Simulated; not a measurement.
# C3H7GaO: trial inputs and their diagnosis

3 inputs were typed for C3H7GaO. Each is run as it stands; the log then has to tell whether the result can be used.

Computed with an electronic-structure code, Gaussian basis. Level: the settings change from run to run.

## Step 1: The molecule

The structure was relaxed beforehand with PBE0-D4 in a triple-zeta def2 set.

SMILES `C=C(O)[CH2][GaH2]`, 12 atoms, charge 0, spin multiplicity 1.

Atoms are counted from 1 here; the program's logs count them from 0.

Bond lengths: C1–C2 1.327 Å, C1–H6 1.080 Å, C1–H7 1.084 Å, C2–O3 1.391 Å, C2–C4 1.478 Å, O3–H8 0.963 Å, C4–Ga5 2.009 Å, C4–H9 1.088 Å, C4–H10 1.093 Å, Ga5–H11 1.572 Å, Ga5–H12 1.570 Å. Angles: C2–C1–H6 120.0°, C2–C1–H7 122.1°, H6–C1–H7 117.9°, C1–C2–O3 122.4°, C1–C2–C4 130.6°, O3–C2–C4 106.8°, C2–O3–H8 111.2°, C2–C4–Ga5 96.0°, C2–C4–H9 112.3°, C2–C4–H10 111.1°, Ga5–C4–H9 118.9°, Ga5–C4–H10 108.3°, H9–C4–H10 109.5°, C4–Ga5–H11 118.0°, C4–Ga5–H12 120.2°, H11–Ga5–H12 121.7°.

## Step 2: Try 1

in.yaml reads:

```yaml
crystal:
  periodic: [false, false, false]
  atoms:
    - {symbol: C, position_ang: [0.919145, 0.547710, 1.588952]}
    - {symbol: C, position_ang: [0.483649, 0.298845, 0.360265]}
    - {symbol: O, position_ang: [1.065053, -0.666456, -0.455645]}
    - {symbol: C, position_ang: [-0.689700, 0.824346, -0.368764]}
    - {symbol: Ga, position_ang: [-1.164032, -0.902822, -1.277950]}
    - {symbol: H, position_ang: [0.438145, 1.306339, 2.188949]}
    - {symbol: H, position_ang: [1.752526, 0.008411, 2.025565]}
    - {symbol: H, position_ang: [1.766189, -1.137881, 0.006757]}
    - {symbol: H, position_ang: [-1.416185, 1.285960, 0.296056]}
    - {symbol: H, position_ang: [-0.386722, 1.543805, -1.134451]}
    - {symbol: H, position_ang: [-1.720651, -2.075761, -0.391738]}
    - {symbol: H, position_ang: [-1.047408, -1.032507, -2.837987]}
basis:
  gaussian: {orbitals: def2-SVP}
hamiltonian: {xc: {name: PBE0}, dispersion: d2}
```

Started as:

```bash
$ dft run in.yaml --threads 4 --pin off --events-out ev --progress --plain --max-ram 10444MiB
```

What it wrote:

```text
Error: YAML parse error: error: line 18 column 45: hamiltonian.dispersion: `d2` is not `none`, `rvv10`, `d3bj`, `d3bjatm`, `d4` or a map `{method: …, s8: …, a1: …, a2_bohr: …}` (numbers without units, a2 in bohr) or `{method: …, functional: …}`
  --> <input>:18:45
   |
16 | basis:
17 |   gaussian: {orbitals: def2-SVP}
18 | hamiltonian: {xc: {name: PBE0}, dispersion: d2}
   |                                             ^ hamiltonian.dispersion: `d2` is not `none`, `rvv10`, `d3bj`, `d3bjatm`, `d4` or a map `{method: …, s8: …, a1: …, a2_bohr: …}` (numbers without units, a2 in bohr) or `{method: …, functional: …}`
```

Run time: 0.05 s. Hardware: 4 threads of Intel Xeon Platinum 8488C, shared host.

What is wrong: Refused before any calculation. d2 isn't among the dispersion terms that the program offers. Fix: name d3bj, d3bjatm, d4 or rvv10, or leave the key out.

## Step 3: Try 2

in.yaml reads:

```yaml
crystal:
  periodic: [false, false, false]
  atoms:
    - {symbol: C, position_ang: [1.736934, 1.035022, 3.002685]}
    - {symbol: C, position_ang: [0.913965, 0.564736, 0.680803]}
    - {symbol: O, position_ang: [2.012659, -1.259420, -0.861045]}
    - {symbol: C, position_ang: [-1.303344, 1.557789, -0.696862]}
    - {symbol: Ga, position_ang: [-2.199703, -1.706086, -2.414976]}
    - {symbol: H, position_ang: [0.827975, 2.468624, 4.136516]}
    - {symbol: H, position_ang: [3.311796, 0.015895, 3.827764]}
    - {symbol: H, position_ang: [3.337614, -2.150285, 0.012769]}
    - {symbol: H, position_ang: [-2.676203, 2.430113, 0.559465]}
    - {symbol: H, position_ang: [-0.730799, 2.917371, -2.143803]}
    - {symbol: H, position_ang: [-3.251561, -3.922620, -0.740278]}
    - {symbol: H, position_ang: [-1.979315, -1.951157, -5.363020]}
basis:
  gaussian: {orbitals: "6-31G*"}
hamiltonian: {xc: {name: wB97X-V}}
output: {forces: true}
```

Launched as before.

What it wrote:

```text
Functional definition: wB97X-V
  name "wB97X-V"
  cite "Mardirossian & Head-Gordon, Phys. Chem. Chem. Phys. 16, 9904 (2014) doi:10.1039/C3CP54374A"
  cite "Becke, J. Chem. Phys. 107, 8554 (1997) doi:10.1063/1.475007"
  cite "Vydrov & Van Voorhis, J. Chem. Phys. 133, 244103 (2010) doi:10.1063/1.3521275"
  parameter omega = 0.3/bohr
  parameter cx = 0.167
  parameter cx1 = 0.603
  parameter cx2 = 1.194
  parameter css0 = 0.556
  parameter css1 = -0.257
  parameter cos0 = 1.219
  parameter cos1 = -1.850
  parameter b = 6.0
  parameter c = 0.01
  exchange = spin_sum(e_x_unif_sr(omega)*poly(b97_u_x, 1 - cx, cx1, cx2)) + cx*exact_x_sr(omega) + exact_x_lr(omega)
  correlation = spin_sum(e_c_pw_same_spin*poly(b97_u_same, css0, css1))
      + integral(e_c_pw_opposite_spin*poly(b97_u_opposite, cos0, cos1)) + vv10(b, c)
1096 factors; integrals over basis functions are off by at most 4.6e-4 eV
297 factors; integrals over basis functions are off by at most 1.9e-5 eV
mean field evaluation 1: about -57559.2109 eV, gradient 8.2e1 eV
mean field evaluation 2: about -57130.9684 eV, gradient 2.8e2 eV
mean field evaluation 4: about -57466.7394 eV, gradient 1.7e2 eV
mean field evaluation 8: about -57588.5586 eV, gradient 6.9e0 eV
mean field evaluation 16: about -57588.7937 eV, gradient 2.2e-4 eV
mean field evaluation 32: about -57588.6214 eV, gradient 1.6e0 eV
mean field -57588.79368241 eV, -2116.3491327421 hartree, gradient 8.2e-6 eV, S^2 0.000000; 4 other end points of the search recorded, 0 dependent functions left out
the calculation of the forces begins
reference -57588.79367924 eV, -2116.3491326256 hartree; 32, 32 occupied and 77, 77 virtual orbitals, 1096 factors
Total energy: -57588.79367924 eV, -2116.3491326256 hartree
Atom 0 at     1.736934     1.035022     3.002685 Å, force     0.848030     0.605363     1.989187 eV/Å
Atom 1 at     0.913965     0.564736     0.680803 Å, force     0.250056    -1.243223    -1.278710 eV/Å
Atom 2 at     2.012659    -1.259420    -0.861045 Å, force     2.107008    -0.528956     3.365714 eV/Å
Atom 3 at    -1.303344     1.557789    -0.696862 Å, force    -0.358868     2.273256    -0.084409 eV/Å
Atom 4 at    -2.199703    -1.706086    -2.414976 Å, force    -0.150506    -0.773790    -0.389004 eV/Å
Atom 5 at     0.827975     2.468624     4.136516 Å, force     1.662786    -2.492214    -1.583038 eV/Å
Atom 6 at     3.311796     0.015895     3.827764 Å, force    -2.738097     1.850092    -1.127385 eV/Å
Atom 7 at     3.337614    -2.150285     0.012769 Å, force    -3.485752     2.409389    -2.065190 eV/Å
Atom 8 at    -2.676203     2.430113     0.559465 Å, force     2.468208    -1.241778    -2.185360 eV/Å
Atom 9 at    -0.730799     2.917371    -2.143803 Å, force    -1.045056    -2.122535     2.653662 eV/Å
Atom 10 at    -3.251561    -3.922620    -0.740278 Å, force     0.527869     1.101539    -0.750759 eV/Å
Atom 11 at    -1.979315    -1.951157    -5.363020 Å, force    -0.085678     0.162856     1.455294 eV/Å
Dipole moment:     0.021968     0.350820     0.792558 e Å
```

Wall time 7.5 s (4 threads of Intel Xeon Platinum 8488C, shared host); peak memory 0.36 GiB.

Diagnosis: The run converged, but a converged run isn't a right one. The coordinates are in bohr but typed as ångström. The shortest distance is 1.82 Å (O3–H8), against 0.96 Å in the relaxed molecule. Its energy is no property of the relaxed molecule. To mend it, take the coordinates from the file in ångström.

## Step 4: Try 3

in.yaml reads:

```yaml
crystal:
  periodic: [false, false, false]
  atoms:
    - {symbol: C, position_ang: [0.919145, 0.547710, 1.588952]}
    - {symbol: C, position_ang: [0.483649, 0.298845, 0.360265]}
    - {symbol: O, position_ang: [1.065053, -0.666456, -0.455645]}
    - {symbol: C, position_ang: [-0.689700, 0.824346, -0.368764]}
    - {symbol: Ga, position_ang: [-1.164032, -0.902822, -1.277950]}
    - {symbol: H, position_ang: [0.438145, 1.306339, 2.188949]}
    - {symbol: H, position_ang: [1.752526, 0.008411, 2.025565]}
    - {symbol: H, position_ang: [1.766189, -1.137881, 0.006757]}
    - {symbol: H, position_ang: [-1.416185, 1.285960, 0.296056]}
    - {symbol: H, position_ang: [-0.386722, 1.543805, -1.134451]}
    - {symbol: H, position_ang: [-1.720651, -2.075761, -0.391738]}
    - {symbol: H, position_ang: [-1.047408, -1.032507, -2.837987]}
basis:
  gaussian: {orbitals: aug-cc-pVTZ}
magnetization: {spin_polarized: true, initial_magnetization: 2}
hamiltonian: {xc: {name: TPSS}}
accuracy: high
```

The command is unchanged.

What it wrote:

```text
Error: YAML parse error: error: line 19 column 19: hamiltonian.xc: no functional is named "TPSS"; the names, which are not case-sensitive, are SVWN5, SPW92, PBE, PBE0, PBEsol, revPBE, revPBE0, RPBE, rPW86-PBE, HSE06, wPBEh, LC-wPBE, HISS, HF, BLYP, B3LYP, B3LYP5, BHLYP, CAM-B3LYP, r2SCAN, r2SCANh, r2SCAN0, r2SCAN50, B97, wB97, wB97X, wB97X-V, B97M-V, wB97M-V, B2PLYP, B2GP-PLYP, PBE0-DH, PBE-QIDH
  --> <input>:19:19
   |
17 |   gaussian: {orbitals: aug-cc-pVTZ}
18 | magnetization: {spin_polarized: true, initial_magnetization: 2}
19 | hamiltonian: {xc: {name: TPSS}}
   |                   ^ hamiltonian.xc: no functional is named "TPSS"; the names, which are not case-sensitive, are SVWN5, SPW92, PBE, PBE0, PBEsol, revPBE, revPBE0, RPBE, rPW86-PBE, HSE06, wPBEh, LC-wPBE, HISS, HF, BLYP, B3LYP, B3LYP5, BHLYP, CAM-B3LYP, r2SCAN, r2SCANh, r2SCAN0, r2SCAN50, B97, wB97, wB97X, wB97X-V, B97M-V, wB97M-V, B2PLYP, B2GP-PLYP, PBE0-DH, PBE-QIDH
20 | accuracy: high
   |
```

Run time: 0.05 s. Hardware: 4 threads of Intel Xeon Platinum 8488C, shared host.

What is wrong: Refused before any calculation. The method's name isn't one that the program takes here. It also asks for charge 0 and multiplicity 3, another species or state than the molecule above. To mend it, name a functional that the program knows, and set charge and spin to those of the species named.

## Step 5: Summary

```
try             level      ended                                                        cause    time
  1     PBE0/def2-SVP    refused  d2 isn't among the dispersion terms that the program offers  0.05 s
  2    wB97X-V/6-31G*  converged            the coordinates are in bohr but typed as ångström   7.5 s
  3  TPSS/aug-cc-pVTZ    refused      the method's name isn't one that the program takes here  0.05 s
```

**Reading.** 2 refused, 1 converged. A refusal costs next to no computing time. The dangerous case is the input that converges on a wrong geometry, charge, spin, basis or grid: often only a look at the input shows it.
